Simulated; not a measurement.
# C₂H₇BSSi: single points with varied inputs

How do the results and run time of C₂H₇BSSi respond when the settings are drawn wide?

The runs use an electronic-structure code, Gaussian basis; the settings change from run to run.

## 1. The relaxed structure

An earlier PBE0-D4 in a triple-zeta def2 set relaxation fixed the geometry.

SMILES `[SiH3]B1CSC1`, 12 atoms, charge 0, spin multiplicity 1.

Atoms are counted from 1 here; the program's logs count them from 0.

Bond lengths: Si1–B2 2.022 Å, Si1–H6 1.492 Å, Si1–H7 1.489 Å, Si1–H8 1.491 Å, B2–C3 1.576 Å, B2–C5 1.574 Å, C3–S4 1.828 Å, C3–H9 1.094 Å, C3–H10 1.094 Å, S4–C5 1.828 Å, C5–H11 1.095 Å, C5–H12 1.095 Å. Angles: B2–Si1–H6 109.5°, B2–Si1–H7 113.5°, B2–Si1–H8 109.7°, H6–Si1–H7 108.2°, H6–Si1–H8 107.5°, H7–Si1–H8 108.3°, Si1–B2–C3 129.7°, Si1–B2–C5 131.8°, C3–B2–C5 98.5°, B2–C3–S4 89.9°, B2–C3–H9 115.4°, B2–C3–H10 115.4°, S4–C3–H9 113.9°, S4–C3–H10 114.0°, H9–C3–H10 107.6°, C3–S4–C5 81.5°, B2–C5–S4 90.0°, B2–C5–H11 115.3° and more.

## 2. CAM-B3LYP/def2-SVP

This run has multiplicity 3, D4 dispersion, the search for lower states set to full.

File in.yaml:

```yaml
crystal:
  periodic: [false, false, false]
  atoms:
    - {symbol: Si, position_ang: [-1.607804, -0.924856, 0.483743]}
    - {symbol: B, position_ang: [0.088927, 0.039365, -0.043424]}
    - {symbol: C, position_ang: [1.158972, 0.761082, 0.861183]}
    - {symbol: S, position_ang: [2.122243, 1.197836, -0.630302]}
    - {symbol: C, position_ang: [0.750569, 0.306916, -1.445926]}
    - {symbol: H, position_ang: [-2.514684, 0.017557, 1.200838]}
    - {symbol: H, position_ang: [-2.349719, -1.494515, -0.674300]}
    - {symbol: H, position_ang: [-1.283477, -2.036607, 1.423516]}
    - {symbol: H, position_ang: [0.793042, 1.626415, 1.422559]}
    - {symbol: H, position_ang: [1.694797, 0.113934, 1.562555]}
    - {symbol: H, position_ang: [1.062306, -0.587225, -1.995251]}
    - {symbol: H, position_ang: [0.161729, 0.924999, -2.131292]}
basis:
  gaussian: {orbitals: def2-SVP}
magnetization: {spin_polarized: true, initial_magnetization: 2}
hamiltonian: {xc: {name: CAM-B3LYP}, dispersion: d4}
scf: {lower_state_search: full}
output: {forces: true}
```

The run is started by

```sh
dft run in.yaml --threads 4 --pin off --events-out ev --progress --plain --max-ram 10444MiB
```

The log of the run (excerpt; [...] marks lines left out):

```text
Functional definition: CAM-B3LYP
  name "CAM-B3LYP"
  cite "Yanai, Tew & Handy, Chem. Phys. Lett. 393, 51 (2004) doi:10.1016/j.cplett.2004.06.011"
  cite "Iikura, Tsuneda, Yanai & Hirao, J. Chem. Phys. 115, 3540 (2001) doi:10.1063/1.1383587"
  cite "Becke, Phys. Rev. A 38, 3098 (1988) doi:10.1103/PhysRevA.38.3098"
  cite "Lee, Yang & Parr, Phys. Rev. B 37, 785 (1988) doi:10.1103/PhysRevB.37.785"
  cite "Vosko, Wilk & Nusair, Can. J. Phys. 58, 1200 (1980) doi:10.1139/p80-159"
[...]
  # Exact exchange under (alpha + beta erf(omega r))/r, Becke's under what is left of 1/r.
[...]
1125 factors; integrals over basis functions are off by at most 1.2e-3 eV
385 factors; integrals over basis functions are off by at most 8.0e-6 eV
[...]
mean field -21563.14470672 eV, -792.4309519476 hartree, gradient 2.9e-6 eV, S^2 2.005596; 9 other end points of the search recorded, 0 dependent functions left out
[...]
reference -21563.14483995 eV, -792.4309568435 hartree; 28, 26 occupied and 85, 87 virtual orbitals, 1125 factors
Total energy: -21563.39712606 eV, -792.4402281871 hartree
Atom 0 at    -1.607804    -0.924856     0.483743 Å, force    -0.068355    -0.024340     0.201506 eV/Å
Atom 1 at     0.088927     0.039365    -0.043424 Å, force     1.257649     0.689513    -0.500014 eV/Å
Atom 2 at     1.158972     0.761082     0.861183 Å, force    -0.258953     0.112937     2.395360 eV/Å
Atom 3 at     2.122243     1.197836    -0.630302 Å, force    -1.048219    -0.681515     0.324953 eV/Å
Atom 4 at     0.750569     0.306916    -1.445926 Å, force    -1.047710    -0.770380    -2.147187 eV/Å
Atom 5 at    -2.514684     0.017557     1.200838 Å, force    -0.036699     0.060613     0.070214 eV/Å
Atom 6 at    -2.349719    -1.494515    -0.674300 Å, force     0.213634     0.110289    -0.173992 eV/Å
Atom 7 at    -1.283477    -2.036607     1.423516 Å, force     0.034111    -0.044376     0.079832 eV/Å
Atom 8 at     0.793042     1.626415     1.422559 Å, force     0.118177     0.354968     0.097369 eV/Å
Atom 9 at     1.694797     0.113934     1.562555 Å, force     0.398565    -0.024553     0.134435 eV/Å
Atom 10 at     1.062306    -0.587225    -1.995251 Å, force     0.351043    -0.073628    -0.234994 eV/Å
Atom 11 at     0.161729     0.924999    -2.131292 Å, force     0.086756     0.290472    -0.247481 eV/Å
Dipole moment:    -0.057521    -0.030019    -0.001461 e Å
```

Wall time 96 s (4 threads, shared host); peak memory 0.64 GiB.

Largest force 2.510 eV/Å, dipole 0.31 D, ⟨S²⟩ 2.006.

## 3. rPW86-PBE/def2-mTZVP

This run has D3(BJ) with three-body dispersion.

Edit in.yaml of step 2 so:

```diff
@@ -16,6 +16,4 @@
 basis:
-  gaussian: {orbitals: def2-SVP}
-magnetization: {spin_polarized: true, initial_magnetization: 2}
-hamiltonian: {xc: {name: CAM-B3LYP}, dispersion: d4}
-scf: {lower_state_search: full}
+  gaussian: {orbitals: def2-mTZVP}
+hamiltonian: {xc: {name: rPW86-PBE}, dispersion: d3bjatm}
 output: {forces: true}
```

The command is unchanged.

The log of the run (excerpt; [...] marks lines left out):

```text
Functional definition: rPW86-PBE
  name "rPW86-PBE"
  cite "Murray, Lee & Langreth, J. Chem. Theory Comput. 5, 2754 (2009) doi:10.1021/ct900365q"
  cite "Perdew, Burke & Ernzerhof, Phys. Rev. Lett. 77, 3865 (1996) doi:10.1103/PhysRevLett.77.3865"
  parent pbe
[...]
1290 factors; their error is unknown
[...]
mean field -21601.87373833 eV, -793.8542176075 hartree, gradient 2.7e-5 eV, S^2 0.000000; 0 other end points of the search recorded, 0 dependent functions left out
[...]
reference -21601.87386859 eV, -793.8542223948 hartree; 27, 27 occupied and 95, 95 virtual orbitals, 1290 factors
Total energy: -21602.17109506 eV, -793.8651452659 hartree
Atom 0 at    -1.607804    -0.924856     0.483743 Å, force     0.059891     0.029074    -0.051202 eV/Å
Atom 1 at     0.088927     0.039365    -0.043424 Å, force    -0.203784    -0.115537     0.062090 eV/Å
Atom 2 at     1.158972     0.761082     0.861183 Å, force    -0.312744    -0.147012     0.432310 eV/Å
Atom 3 at     2.122243     1.197836    -0.630302 Å, force     1.111546     0.631962    -0.321545 eV/Å
Atom 4 at     0.750569     0.306916    -1.445926 Å, force    -0.431843    -0.275873    -0.213898 eV/Å
Atom 5 at    -2.514684     0.017557     1.200838 Å, force    -0.085592     0.062356     0.066418 eV/Å
Atom 6 at    -2.349719    -1.494515    -0.674300 Å, force    -0.073409    -0.052138    -0.076893 eV/Å
Atom 7 at    -1.283477    -2.036607     1.423516 Å, force     0.007225    -0.092562     0.083400 eV/Å
Atom 8 at     0.793042     1.626415     1.422559 Å, force    -0.044085     0.097286     0.124411 eV/Å
Atom 9 at     1.694797     0.113934     1.562555 Å, force     0.053920    -0.066886     0.139661 eV/Å
Atom 10 at     1.062306    -0.587225    -1.995251 Å, force     0.008694    -0.118098    -0.114827 eV/Å
Atom 11 at     0.161729     0.924999    -2.131292 Å, force    -0.089818     0.047427    -0.129925 eV/Å
Dipole moment:    -0.173328    -0.098863     0.045397 e Å
```

Wall time 16 s (4 threads, shared host).

Largest force 1.318 eV/Å, dipole 0.98 D.

## 4. wB97X/ANO-RCC-VTZP

Set apart from the defaults: charge -1, multiplicity 2, high accuracy.

Edit in.yaml of step 3 so:

```diff
@@ -16,4 +16,6 @@
 basis:
-  gaussian: {orbitals: def2-mTZVP}
-hamiltonian: {xc: {name: rPW86-PBE}, dispersion: d3bjatm}
-output: {forces: true}
+  gaussian: {orbitals: ANO-RCC-VTZP}
+total_charge: -1
+magnetization: {spin_polarized: true, initial_magnetization: 1}
+hamiltonian: {xc: {name: wB97X}}
+accuracy: high
```

The command is unchanged.

The log of the run (excerpt; [...] marks lines left out):

```text
Functional definition: wB97X
  name "wB97X"
  cite "Chai & Head-Gordon, J. Chem. Phys. 128, 084106 (2008) doi:10.1063/1.2834918"
  cite "Becke, J. Chem. Phys. 107, 8554 (1997) doi:10.1063/1.475007"
[...]
  # The coefficients of nought are those of the uniform gas.
[...]
      + exact_x_lr(omega)
[...]
      + integral(e_c_pw_opposite_spin*poly(b97_u_opposite, 1, cos1, cos2, cos3, cos4))
4911 factors; integrals over basis functions are off by at most 3.5e-9 eV
786 factors; integrals over basis functions are off by at most 1.8e-9 eV
[...]
mean field -21625.01336949 eV, -794.7045833682 hartree, gradient 6.9e-8 eV, S^2 0.755004; 0 other end points of the search recorded, 0 dependent functions left out
reference -21625.01336328 eV, -794.7045831399 hartree; 28, 27 occupied and 228, 229 virtual orbitals, 4911 factors
Total energy: -21625.01336328 eV, -794.7045831399 hartree
Relativity: scalar
```

It took 8.3 min on 4 threads, shared host; peak memory 3.9 GiB.

⟨S²⟩ 0.755.

## 5. SPW92/pcseg-2

Options: density fitting with cc-pVTZ-jkfit, relativity set to none.

Edit in.yaml of step 4 so:

```diff
@@ -16,6 +16,4 @@
 basis:
-  gaussian: {orbitals: ANO-RCC-VTZP}
-total_charge: -1
-magnetization: {spin_polarized: true, initial_magnetization: 1}
-hamiltonian: {xc: {name: wB97X}}
-accuracy: high
+  gaussian: {orbitals: pcseg-2, fitting: {mean_field: cc-pVTZ-jkfit}}
+hamiltonian: {xc: {name: SPW92}, pseudopotentials: {relativity: none}}
+output: {forces: true}
```

Launched as before.

The log of the run (excerpt; [...] marks lines left out):

```text
Functional definition: SPW92
  name "SPW92"
  cite "Dirac, Proc. Camb. Phil. Soc. 26, 376 (1930) doi:10.1017/S0305004100016108"
  cite "Slater, Phys. Rev. 81, 385 (1951) doi:10.1103/PhysRev.81.385"
  cite "Perdew & Wang, Phys. Rev. B 45, 13244 (1992) doi:10.1103/PhysRevB.45.13244"
[...]
689 factors; integrals over basis functions are off by at most 9.0e-1 eV
[...]
mean field -21480.98972417 eV, -789.4118120255 hartree, gradient 6.8e-5 eV, S^2 0.000000; 0 other end points of the search recorded, 0 dependent functions left out
[...]
reference -21480.98978153 eV, -789.4118141334 hartree; 27, 27 occupied and 229, 229 virtual orbitals, 689 factors
Total energy: -21480.98978153 eV, -789.4118141334 hartree
Atom 0 at    -1.607804    -0.924856     0.483743 Å, force     0.347015     0.189496    -0.160826 eV/Å
Atom 1 at     0.088927     0.039365    -0.043424 Å, force     0.049759     0.031136    -0.001303 eV/Å
Atom 2 at     1.158972     0.761082     0.861183 Å, force    -0.169270    -0.162396    -0.653481 eV/Å
Atom 3 at     2.122243     1.197836    -0.630302 Å, force    -0.044807    -0.024938     0.012442 eV/Å
Atom 4 at     0.750569     0.306916    -1.445926 Å, force     0.065867     0.101605     0.691722 eV/Å
Atom 5 at    -2.514684     0.017557     1.200838 Å, force    -0.090273     0.082939     0.084347 eV/Å
Atom 6 at    -2.349719    -1.494515    -0.674300 Å, force    -0.080951    -0.059153    -0.103065 eV/Å
Atom 7 at    -1.283477    -2.036607     1.423516 Å, force     0.021208    -0.103190     0.105029 eV/Å
Atom 8 at     0.793042     1.626415     1.422559 Å, force    -0.116830     0.240697     0.182710 eV/Å
Atom 9 at     1.694797     0.113934     1.562555 Å, force     0.139606    -0.189471     0.222681 eV/Å
Atom 10 at     1.062306    -0.587225    -1.995251 Å, force     0.067100    -0.268116    -0.170771 eV/Å
Atom 11 at     0.161729     0.924999    -2.131292 Å, force    -0.188424     0.161390    -0.209486 eV/Å
Dipole moment:    -0.168999    -0.096037     0.046799 e Å
```

Run time: 11 s. Hardware: 4 threads, shared host.

Largest force 0.702 eV/Å, dipole 0.96 D.

## 6. wPBEh/aug-cc-pVDZ

Set apart from the defaults: charge -1, multiplicity 2, restricted open-shell orbitals, relativity set to scalar, the search for lower states set to light.

Edit in.yaml of step 5 so:

```diff
@@ -16,4 +16,7 @@
 basis:
-  gaussian: {orbitals: pcseg-2, fitting: {mean_field: cc-pVTZ-jkfit}}
-hamiltonian: {xc: {name: SPW92}, pseudopotentials: {relativity: none}}
+  gaussian: {orbitals: aug-cc-pVDZ}
+total_charge: -1
+magnetization: {spin_polarized: false, initial_magnetization: 1}
+hamiltonian: {xc: {name: wPBEh}, pseudopotentials: {relativity: scalar}}
+scf: {lower_state_search: light}
 output: {forces: true}
```

The command is unchanged.

The log of the run (excerpt; [...] marks lines left out):

```text
Functional definition: wPBEh
  name "wPBEh"
  cite "Heyd, Scuseria & Ernzerhof, J. Chem. Phys. 118, 8207 (2003) doi:10.1063/1.1564060"
  cite "Krukau, Vydrov, Izmaylov & Scuseria, J. Chem. Phys. 125, 224106 (2006) doi:10.1063/1.2404663"
  cite "Heyd & Scuseria, J. Chem. Phys. 120, 7274 (2004) doi:10.1063/1.1668634"
  cite "Ernzerhof & Perdew, J. Chem. Phys. 109, 3313 (1998) doi:10.1063/1.476928"
  cite "Perdew, Burke & Ernzerhof, Phys. Rev. Lett. 77, 3865 (1996) doi:10.1103/PhysRevLett.77.3865"
  parent pbe
[...]
1852 factors; integrals over basis functions are off by at most 7.1e-4 eV
252 factors; integrals over basis functions are off by at most 4.7e-7 eV
[...]
mean field -21609.21324916 eV, -794.1239396557 hartree, gradient 2.5e-5 eV, S^2 0.750000; 8 other end points of the search recorded, 0 dependent functions left out
[...]
Atom 2 at     1.158972     0.761082     0.861183 Å, force    -0.074554     0.020200     0.710663 eV/Å
Atom 3 at     2.122243     1.197836    -0.630302 Å, force     0.363020     0.207684    -0.103023 eV/Å
Atom 4 at     0.750569     0.306916    -1.445926 Å, force    -0.296399    -0.242319    -0.732165 eV/Å
Atom 5 at    -2.514684     0.017557     1.200838 Å, force    -0.696151    -0.019377     0.424286 eV/Å
Atom 6 at    -2.349719    -1.494515    -0.674300 Å, force    -0.379829    -0.249267    -0.219570 eV/Å
Atom 7 at    -1.283477    -2.036607     1.423516 Å, force    -0.376936    -0.524086     0.476321 eV/Å
Atom 8 at     0.793042     1.626415     1.422559 Å, force     0.119333     0.447776     0.177476 eV/Å
Atom 9 at     1.694797     0.113934     1.562555 Å, force     0.430997    -0.079027     0.225187 eV/Å
Atom 10 at     1.062306    -0.587225    -1.995251 Å, force     0.359684    -0.142247    -0.289935 eV/Å
Atom 11 at     0.161729     0.924999    -2.131292 Å, force     0.071481     0.345333    -0.335819 eV/Å
Dipole moment:     0.204638     0.114840    -0.091604 e Å
```

Wall time 2.6 min (4 threads, shared host); peak memory 0.98 GiB.

Largest force 2.169 eV/Å.

[end of part 1 of 2]
